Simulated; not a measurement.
**Monolayer ZnIn2S4: relaxation and tunnelling images**

The task: relax monolayer ZnIn2S4 and compute the vacuum tail of its states by energy, as an STM tip samples it.

Program: an electronic-structure code. Level of theory: DFT PBE+D3(BJ), scalar-relativistic, plane waves, PAW. These are calculated values, not measurements.

## (1) Starting point

The structure is trigonal, space group P3m1 (No. 156). Conventional cell: a = 3.850 Å, b = 3.850 Å, c = 26.413 Å, α = 90.00°, β = 90.00°, γ = 120.00°. Around S (site symmetry 3m) lie 3 Zn at 2.38 Å. Zn (site symmetry 3m) has 4 S at 2.33 to 2.38 Å as nearest neighbours. S (site symmetry 3m) is surrounded by 1 Zn at 2.33 Å and 3 In at 2.68 Å. In (site symmetry 3m) has 6 S at 2.66 to 2.68 Å as nearest neighbours. Around S (site symmetry 3m) lie 4 In at 2.41 to 2.66 Å. In (site symmetry 3m) has 4 S at 2.39 to 2.41 Å as nearest neighbours. Around S (site symmetry 3m) lie 3 In at 2.39 Å.

Structure file:

```xyz
7
Lattice="3.8500 0.0000 0.0000 -1.9250 3.3342 0.0000 0.0000 0.0000 26.4132" Properties=species:S:1:pos:R:3 pbc="T T T"
S     1.9250    1.1114    8.5000
Zn    0.0000    0.0000    9.3400
S     0.0000    0.0000   11.6748
In    1.9250    1.1114   13.1696
S     0.0000    2.2228   14.6273
In    0.0000    2.2228   17.0362
S     1.9250    1.1114   17.9132
```

Free-standing sheet.

## (2) Relaxing the sheet and its cell in the plane

input.yaml reads:

```yaml
crystal:
  lattice:
    - [3.85000095, 0.0, 0.0]
    - [-1.92500048, 3.33419863, 0.0]
    - [0.0, 0.0, 26.4132375257]
  atoms:
    - { symbol: S, position: [0.66666667, 0.33333333, 0.3218083354] }
    - { symbol: Zn, position: [0.0, 0.0, 0.3536115771] }
    - { symbol: S, position: [0.0, 0.0, 0.4420058577] }
    - { symbol: In, position: [0.66666667, 0.33333333, 0.4985969173] }
    - { symbol: S, position: [0.33333333, 0.66666667, 0.553784884] }
    - { symbol: In, position: [0.33333333, 0.66666667, 0.6449853403] }
    - { symbol: S, position: [0.66666667, 0.33333333, 0.6781916646] }
basis:
  ecutwfc: 420.0
  fft_grid_basis: typed
kpoints:
  mp_grid: { grid: [12, 12, 1] }
hamiltonian:
  xc: pbe
  dispersion: d3bj
  pseudopotentials: { kind: paw }
scf:
  occupations: { method: gaussian, width: 0.05 }
output:
  forces: true
  eigenvalues: true
  stress: true
efield:
  axis: 3
  dipole_correction: true
  ramp_width: 0.04
relax:
  adjacent_minimum: "off"
  f_tol: 0.02
  max_steps: 60
  cell: { fix: [c, alpha, beta], stress_tol: 0.05 }
```

Command:

```bash
$ dft run input.yaml --threads 1 --pin off --max-ram 2211MiB --backend cpu --events-out ev --progress --plain --runs-dir out
```

What it wrote:

```text
Warning: RAYON_NUM_THREADS=1 ignored (pool sized by the plan → 1); use --threads N
Engine: dft, aarch64-unknown-linux-gnu
Pseudopotentials: kind: paw
Pseudopotential: S, paw, valence charge 6, recommended cutoff 420 eV (normal), S.paw
Pseudopotential: Zn, paw, valence charge 12, recommended cutoff 420 eV (normal), Zn.paw
Pseudopotential: In, paw, valence charge 13, recommended cutoff 420 eV (normal), In.paw
Functional definition: PBE
  parameter kappa = 0.804
  parameter beta = 0.06672455060314922
  exchange = pbe_x(kappa = kappa, mu = beta*pi^2/3)
  correlation = pbe_c(beta = beta)
Crystal: 7 atoms, lattice volume = 339.058 Å³
Basis set: ecut = 420 eV, 6617 PW (Γ), exchange–correlation on 54×54×360 points (8 copies of the dense FFT grid, shifted against one another)
Bands: 38, of which v1, the nominal top of the filled ones, is band 31 counted from 1 (30 counted from 0)
Symmetry: 6 space group operations
Space group: P3m1 (ITA 156), of the structure as read, at distance tolerance 7.0e-5 Å
k-points: 19 of 144 (time reversal used)
Non-local potential: S, projectors of the file, l = 0: 2, l = 1: 2, l = 2: 2
Non-local potential: Zn, projectors of the file, l = 0: 2, l = 1: 2, l = 2: 3, l = 3: 1
Non-local potential: In, projectors of the file, l = 0: 2, l = 1: 2, l = 2: 2, l = 3: 2
PAW form: soft (Blöchl's): semilocal exchange-correlation on the pseudo side does not see the compensation charge
PAW one-centre angular grid: S, 110 points (default); XC on 64 Gauss nodes
PAW one-centre angular grid: Zn, 590 points (default); XC on 64 Gauss nodes
PAW one-centre angular grid: In, 590 points (default); XC on 64 Gauss nodes
Initial density: superposition of atomic densities (neutral atoms: chi_scale 0, normalization atom), corrected by the library's trained network
Initial wavefunctions: pseudopotential atomic-orbital guess
Functional: x = pbe(κ = 0.804, μ = 0.2195149727645171), c = pbe(β = 0.06672455060314922)
SCF iter   1: F=—  HF=-18127.955399 eV  |F-HF|=—  |Δ(HF+E_count)|=         —  Δρ=2.68e-3  dr2=5.94e-1  ethr=1.77e-3  p=0.238 e·Å  D=1.27e-1 V/Å  ΔV_dip=-3.36 eV  dr2_dipole=2.83e-1  V_vac-E_F(+/−)=3.46/6.82 eV  ⟨swp⟩=10.8  Hψ=4207  notcnv=0  defer=5
efield: sawtooth ramp at fractional position 0.9800 (placed from the atoms, in the widest stretch of the axis that holds none; the zero of the levels goes with the place), width 0.0400; the density the first Hamiltonian is built on has a dipole p = 0.238 e·Å; the dipole correction subtracts the counter field D = 1.27e-1 V/Å, which shifts the + side's vacuum level by -3.36 eV against the − side's; the planar-averaged density in the ramp window peaks in size at 1.1e-5 e/Å³
preconditioner: auto → LDOS  [insulator: Δε(μ)=0.178 eV  Ē_g=12.147 eV  σ=0.050 eV  W_gap=0.83  n_scr=58 (ndim 8)  ℏωp=15.9 eV  f_vac=0.522  D(μ)=0.59/eV (n_scr^D=4)  ε∞_Penn≈2.7  β→1.0]
SCF iter   2: F=—  HF=-18132.668255 eV  |F-HF|=—  |Δ(HF+E_count)|=    4.71e0  Δρ=5.34e-2  dr2=3.25e2  ethr=9.57e-4  p=0.499 e·Å  D=2.66e-1 V/Å  ΔV_dip=-7.03 eV  dr2_dipole=1.83e2  V_vac-E_F(+/−)=1.33/8.36 eV  ⟨swp⟩=3.1  Hψ=1500  notcnv=0  defer=44  recentre
SCF iter   3: F=—  HF=-18127.945625 eV  |F-HF|=—  |Δ(HF+E_count)|=    4.72e0  Δρ=2.40e-3  dr2=5.02e-1  ethr=9.57e-4  p=0.242 e·Å  D=1.29e-1 V/Å  ΔV_dip=-3.41 eV  dr2_dipole=2.43e-1  V_vac-E_F(+/−)=3.41/6.82 eV  ⟨swp⟩=3.0  Hψ=1512  notcnv=0  defer=23
SCF iter   4: F=—  HF=-18127.926464 eV  |F-HF|=—  |Δ(HF+E_count)|=   1.92e-2  Δρ=1.83e-3  dr2=3.41e-1  ethr=8.10e-4  p=0.248 e·Å  D=1.32e-1 V/Å  ΔV_dip=-3.49 eV  dr2_dipole=1.81e-1  V_vac-E_F(+/−)=3.35/6.85 eV  ⟨swp⟩=1.3  Hψ=887  notcnv=0  defer=23
SCF iter   5: F=—  HF=-18127.909976 eV  |F-HF|=—  |Δ(HF+E_count)|=   1.65e-2  Δρ=7.20e-4  dr2=3.74e-2  ethr=5.50e-4  p=0.261 e·Å  D=1.39e-1 V/Å  ΔV_dip=-3.67 eV  dr2_dipole=2.05e-2  V_vac-E_F(+/−)=3.28/6.96 eV  ⟨swp⟩=2.2  Hψ=743  notcnv=0  defer=32
SCF iter   6: F=—  HF=-18127.908892 eV  |F-HF|=—  |Δ(HF+E_count)|=   1.08e-3  Δρ=4.40e-4  dr2=1.17e-3  ethr=6.04e-5  p=0.264 e·Å  D=1.41e-1 V/Å  ΔV_dip=-3.72 eV  dr2_dipole=3.35e-4  V_vac-E_F(+/−)=3.26/6.98 eV  ⟨swp⟩=1.7  Hψ=858  notcnv=0  defer=36
SCF iter   7: F=—  HF=-18127.908776 eV  |F-HF|=—  |Δ(HF+E_count)|=   1.16e-4  Δρ=3.34e-4  dr2=7.05e-3  ethr=1.89e-6  p=0.266 e·Å  D=1.42e-1 V/Å  ΔV_dip=-3.75 eV  dr2_dipole=3.66e-3  V_vac-E_F(+/−)=3.27/7.02 eV  ⟨swp⟩=2.3  Hψ=1082  notcnv=0  defer=36
SCF iter   8: F=—  HF=-18127.908764 eV  |F-HF|=—  |Δ(HF+E_count)|=   1.13e-5  Δρ=3.22e-4  dr2=5.51e-4  ethr=1.89e-6  p=0.266 e·Å  D=1.42e-1 V/Å  ΔV_dip=-3.75 eV  dr2_dipole=1.61e-4  V_vac-E_F(+/−)=3.28/7.03 eV  ⟨swp⟩=2.0  Hψ=1008  notcnv=0  defer=36
SCF iter   9: F=—  HF=-18127.908682 eV  |F-HF|=—  |Δ(HF+E_count)|=   8.27e-5  Δρ=1.82e-4  dr2=1.97e-3  ethr=8.88e-7  p=0.265 e·Å  D=1.42e-1 V/Å  ΔV_dip=-3.74 eV  dr2_dipole=1.04e-3  V_vac-E_F(+/−)=3.27/7.01 eV  ⟨swp⟩=2.0  Hψ=1024  notcnv=0  defer=36  recentre
SCF iter  10: F=—  HF=-18127.908647 eV  |F-HF|=—  |Δ(HF+E_count)|=   3.51e-5  Δρ=5.74e-5  dr2=2.88e-4  ethr=8.88e-7  p=0.265 e·Å  D=1.41e-1 V/Å  ΔV_dip=-3.73 eV  dr2_dipole=1.58e-4  V_vac-E_F(+/−)=3.27/7.01 eV  ⟨swp⟩=1.0  Hψ=683  notcnv=0  defer=36
SCF iter  11: F=—  HF=-18127.908642 eV  |F-HF|=—  |Δ(HF+E_count)|=   4.40e-6  Δρ=2.31e-5  dr2=4.60e-5  ethr=4.65e-7  p=0.265 e·Å  D=1.41e-1 V/Å  ΔV_dip=-3.73 eV  dr2_dipole=2.43e-5  V_vac-E_F(+/−)=3.28/7.01 eV  ⟨swp⟩=1.1  Hψ=684  notcnv=0  defer=36
SCF iter  12: F=—  HF=-18127.908584 eV  |F-HF|=—  |Δ(HF+E_count)|=   5.86e-5  Δρ=6.31e-6  dr2=2.76e-6  ethr=7.41e-8  p=0.265 e·Å  D=1.41e-1 V/Å  ΔV_dip=-3.73 eV  dr2_dipole=1.45e-6  V_vac-E_F(+/−)=3.28/7.01 eV  ⟨swp⟩=1.4  Hψ=756  notcnv=0  defer=36
iter 13 did not close the SCF: its close was put off until two iterations running show no level that it waits for move by more than its bar (scf_convergence_deferred on its scf_iter line)
SCF iter  13: F=-18127.908583 eV  HF=-18127.908584 eV  |F-HF|=6.48e-9  |Δ(HF+E_count)|=   1.49e-7  Δρ=8.50e-7  dr2=1.15e-8  ethr=1.61e-10  p=0.265 e·Å  D=1.41e-1 V/Å  ΔV_dip=-3.73 eV  dr2_dipole=2.14e-9  V_vac-E_F(+/−)=3.28/7.01 eV  ⟨swp⟩=14.1  Hψ=3854  notcnv=0
SCF iter  14: F=-18127.908584 eV  HF=-18127.908584 eV  |F-HF|=9.64e-10  |Δ(HF+E_count)|=   1.79e-9  Δρ=3.08e-7  dr2=1.39e-9  ethr=1.85e-11  p=0.265 e·Å  D=1.41e-1 V/Å  ΔV_dip=-3.73 eV  dr2_dipole=5.63e-10  V_vac-E_F(+/−)=3.28/7.01 eV  ⟨swp⟩=2.8  Hψ=2345  notcnv=0
SCF 1 converged in 14 iterations: F = -18127.908584 eV  dr2 = 1.39e-9
relax step   1: F+E_penalty+E_count = -18127.90858350 eV  Δ(F+E_penalty+E_count) = +0.000e0 eV  max|allowed force component| = 1.691e0 eV/Å  Δτ_max = 0.0000 Å  P = +1.011 GPa  Ω = 339.058 Å³  fix = [c, alpha, beta]  reactions: c +0.847 GPa  (14 SCF iters, dr2 threshold 1.00e-7 eV, accepted)
[... from here on, the SCF cycles and remarks between the steps are left out ...]
relax step   2: F+E_penalty+E_count = -18128.39650136 eV  Δ(F+E_penalty+E_count) = -4.879e-1 eV  max|allowed force component| = 1.074e0 eV/Å  Δτ_max = 0.1960 Å  P = +0.299 GPa  Ω = 342.935 Å³  energy of the carried Pulay correction = -4.761e-4 eV  fix = [c, alpha, beta]  reactions: c +0.484 GPa  (11 SCF iters, dr2 threshold 7.00e-7 eV, accepted)
relax step   3: F+E_penalty+E_count = -18128.53605108 eV  Δ(F+E_penalty+E_count) = -1.395e-1 eV  max|allowed force component| = 3.982e-1 eV/Å  Δτ_max = 0.1505 Å  P = +0.058 GPa  Ω = 341.088 Å³  energy of the carried Pulay correction = -2.500e-4 eV  fix = [c, alpha, beta]  reactions: c -0.077 GPa  (12 SCF iters, dr2 threshold 7.00e-7 eV, accepted)
relax step   4: F+E_penalty+E_count = -18128.56754170 eV  Δ(F+E_penalty+E_count) = -3.149e-2 eV  max|allowed force component| = 1.578e-1 eV/Å  Δτ_max = 0.0714 Å  P = -0.041 GPa  Ω = 345.857 Å³  energy of the carried Pulay correction = -8.314e-4 eV  fix = [c, alpha, beta]  reactions: c +0.098 GPa  (7 SCF iters, dr2 threshold 7.00e-7 eV, accepted)
relax step   5: F+E_penalty+E_count = -18128.56879557 eV  Δ(F+E_penalty+E_count) = -1.254e-3 eV  max|allowed force component| = 4.543e-1 eV/Å  Δτ_max = 0.1038 Å  P = -0.093 GPa  Ω = 346.770 Å³  energy of the carried Pulay correction = -9.417e-4 eV  fix = [c, alpha, beta]  reactions: c +0.083 GPa  (9 SCF iters, dr2 threshold 7.00e-7 eV, accepted)
relax step   6: F+E_penalty+E_count = -18128.57882628 eV  Δ(F+E_penalty+E_count) = -1.003e-2 eV  max|allowed force component| = 5.782e-2 eV/Å  Δτ_max = 0.0335 Å  P = -0.003 GPa  Ω = 345.656 Å³  energy of the carried Pulay correction = -8.071e-4 eV  fix = [c, alpha, beta]  reactions: c +0.081 GPa  (7 SCF iters, dr2 threshold 7.00e-7 eV, accepted)
relax step   7: F+E_penalty+E_count = -18128.57941714 eV  Δ(F+E_penalty+E_count) = -5.909e-4 eV  max|allowed force component| = 2.783e-2 eV/Å  Δτ_max = 0.0214 Å  P = -0.029 GPa  Ω = 345.695 Å³  energy of the carried Pulay correction = -8.117e-4 eV  fix = [c, alpha, beta]  reactions: c +0.020 GPa  (6 SCF iters, dr2 threshold 2.09e-7 eV, accepted)
relax step   8: F+E_penalty+E_count = -18128.57962488 eV  Δ(F+E_penalty+E_count) = -2.077e-4 eV  max|allowed force component| = 4.710e-3 eV/Å  Δτ_max = 0.0102 Å  P = -0.006 GPa  Ω = 345.282 Å³  energy of the carried Pulay correction = -7.617e-4 eV  fix = [c, alpha, beta]  reactions: c -0.005 GPa  (6 SCF iters, dr2 threshold 4.84e-8 eV, accepted)
relax step   9: F+E_penalty+E_count = -18128.58037653 eV  Δ(F+E_penalty+E_count) = -7.517e-4 eV  max|allowed force component| = 4.670e-3 eV/Å  Δτ_max = 0.0000 Å  P = -0.007 GPa  Ω = 345.282 Å³  fix = [c, alpha, beta]  reactions: c -0.005 GPa  stress off target by 7.18e-3 GPa on what of the cell is left free  SCF on the basis re-selected at this cell (its energy is not comparable with the rows above)  (8 SCF iters)
basis re-selected at this cell: Δ(F+E_penalty+E_count) = -7.517e-4 eV, ΔP = -0.000 GPa vs the last step (what re-selecting the basis moved, of the pressure what is left beyond the Pulay correction that the steps carried, after the strain that the cell walked since its last selection, with what the two solves' SCF thresholds leave and, on support functions, any second-order correction that the steps lacked; it is no measure of the basis error at this ecutwfc). This SCF's stress stands 7.18e-3 GPa from its target on what of the cell is left free (relax.cell.stress_tol is 5.00e-2 GPa) and its largest allowed force component is 4.67e-3 eV/Å (relax.f_tol is 2.00e-2 eV/Å): within both
SCF converged after 8 iterations
Free energy (F): -18128.580377 eV
Harris-Foulkes:  -18128.580377 eV  (|F-HF|=1.10e-8)
Internal energy: -18128.579672 eV  (E = F + TS)
E sigma→0 (E₀):  -18128.580025 eV
Entropy (-TS):   -0.000704 eV (-0.101 meV/atom)
Fermi energy:    0.432125 eV
Dipole field:    D = 0.091780 V/Å  (p = 0.175129 e·Å, saw-weighted, corrected)
Work function:   Φ+ = 4.0617 eV   Φ− = 6.4859 eV
Levels:          The Fermi level and band energies are counted from a zero that moves with the ramp; work functions are not
--- Per-component energies (eV) ---
  E_band       = -528.512156
  E_kinetic    = 1043.685581
  E_local      = -41649.194443  (includes V_loc(G=0)·N_el)
  E_nonlocal   = 1465.564688
  E_hartree    = 20119.428023
  E_xc         = -953.748238
  E_vxc        = -597.220458  (∫ρ·V_xc dr)
  E_paw        = -12543.615772  (= ΣΔE_a)
  E_vpaw       = -1030.321286  (= ΣTr[D̂ρ^β])
  E_aug_tail   = -0.000302  (compensation charges beyond the density's cutoff)
  E_efield     = 0.008037  (sawtooth field / dipole correction)
  E_vefield    = 0.117949  (∫n·V_field dr)
  E_ewald      = 14391.033989
  E_disp       = -1.741235  (pairwise vdW)
  E_smearing   = -0.000704  (= −TS)
  E_closure    = -0.000000  (closes the sum)
  Σ components = -18128.580377   (vs F -18128.580377, Δ=0.00e0)
--- Forces (eV/Å), atoms counted from 1 ---
  atom   1  S      0.00000000     0.00000000     0.00229660
  atom   2  Zn    -0.00000000    -0.00000000    -0.00178340
  atom   3  S     -0.00000000    -0.00000000     0.00130082
  atom   4  In     0.00000000     0.00000000    -0.00308364
  atom   5  S      0.00000000     0.00000000    -0.00031518
  atom   6  In     0.00000000     0.00000000     0.00466980
  atom   7  S     -0.00000000    -0.00000000    -0.00308313
  max |Σ_I F_I| component: 1.86e-6 eV/Å
--- Stress (GPa, compression-positive) ---
       -0.007185      -0.000000      -0.000000
       -0.000000      -0.007185      -0.000000
       -0.000000      -0.000000      -0.005316
  P = ⅓ Tr σ = -0.0066 GPa (-0.066 kbar)
--- Band table (eV; the first three rows and the last of 19) ---
  k-point 0: bands = ["-15.7543", "-15.5597", "-15.5597", "-15.4035", "-15.4035", "-14.6496", "-14.6496", "-14.6469", "-14.5028", "-14.5028", "-14.3736", "-13.5470", "-12.5496", "-11.5837", "-6.5873", "-5.7433", "-5.7433", "-5.2414", "-5.1903", "-5.1903", "-4.2445", "-2.6666", "-2.6666", "-2.5511", "-1.6823", "-1.6823", "-1.3862", "-1.3862", "-0.7880", "0.2154", "0.4459", "0.4459", "1.6647", "2.8841", "3.4933", "4.0718", "4.2831", "4.2831"]
[... 3 lines left out ...]
--- Relaxed structure (8 steps of the walk, 8 accepted, 1 SCFs on fresh bases) ---
  F+E_penalty+E_count = -18128.58037653 eV   max|allowed force component| = 4.670e-3 eV/Å   (the final SCF, on the basis selected at the relaxed cell)
  cell:  # Å, volume = 345.2820 Å³
    - [3.8851772054780698, 2.913126617734168e-9, 2.4351655399478678e-82]
    - [-1.9425886052618766, 3.364662156691679, 4.7115121704305404e-82]
    - [1.6706646698192017e-81, 4.696978508405211e-81, 26.4132375257]
  atoms:
    - { symbol: S, position: [0.6666666666666669, 0.3333333333333334, 0.3297995810380954] }
    - { symbol: Zn, position: [4.60554848377199e-17, 4.9839250911653354e-17, 0.3416832495619749] }
    - { symbol: S, position: [5.4123975580529154e-17, 5.3873496277818705e-17, 0.44596711442062387] }
    - { symbol: In, position: [0.6666666666666669, 0.3333333333333334, 0.4920294373464968] }
    - { symbol: S, position: [0.3333333333333334, 0.6666666666666669, 0.5524716630952813] }
    - { symbol: In, position: [0.3333333333333334, 0.6666666666666669, 0.6436803530654948] }
    - { symbol: S, position: [0.6666666666666669, 0.3333333333333334, 0.6873531778720329] }
```

Wall time 8.9 min (1 thread of Arm Neoverse N1, shared host); peak memory 0.59 GiB.

Step by step:

```csv
step,E - E(step 1) (eV/cell),largest force component (eV/Å)
1,0.0000,1.6908
2,-0.4879,1.0742
3,-0.6275,0.3982
4,-0.6590,0.1578
5,-0.6602,0.4543
6,-0.6702,0.0578
7,-0.6708,0.0278
8,-0.6710,0.0047
9,-0.6718,0.0047
```

Step 1 is the start. Step 9 repeats the geometry before it on a plane-wave basis chosen anew for that cell, so its energy need not be comparable with the rows above.

|  | before | after | change |
| --- | --- | --- | --- |
| a (Å) | 3.850 | 3.885 | +0.9 % |
| b (Å) | 3.850 | 3.885 | +0.9 % |
| γ (°) | 120.00 | 120.00 | -0.0 % |
| thickness between outer atoms (Å) | 9.413 | 9.444 | +0.3 % |

A dipole layer in the vacuum cancels the field that periodic copies would set up if the slab's two faces differ.

This gives work function 4.06 eV (top face), 6.49 eV (bottom face); dipole along +c 0.175 e·Å per cell.

## (3) The cell for the images

Clean surface before relaxation. Its planes from the bottom up:

| plane | atoms per cell | height over the lowest (Å) |
| --- | --- | --- |
| 1 | ZnS | 0.00 |
| 2 | S | 2.91 |
| 3 | In | 4.13 |
| 4 | S | 5.72 |
| 5 | In | 8.13 |
| 6 | S | 9.29 |

(Part 1 of 3 ends here.)
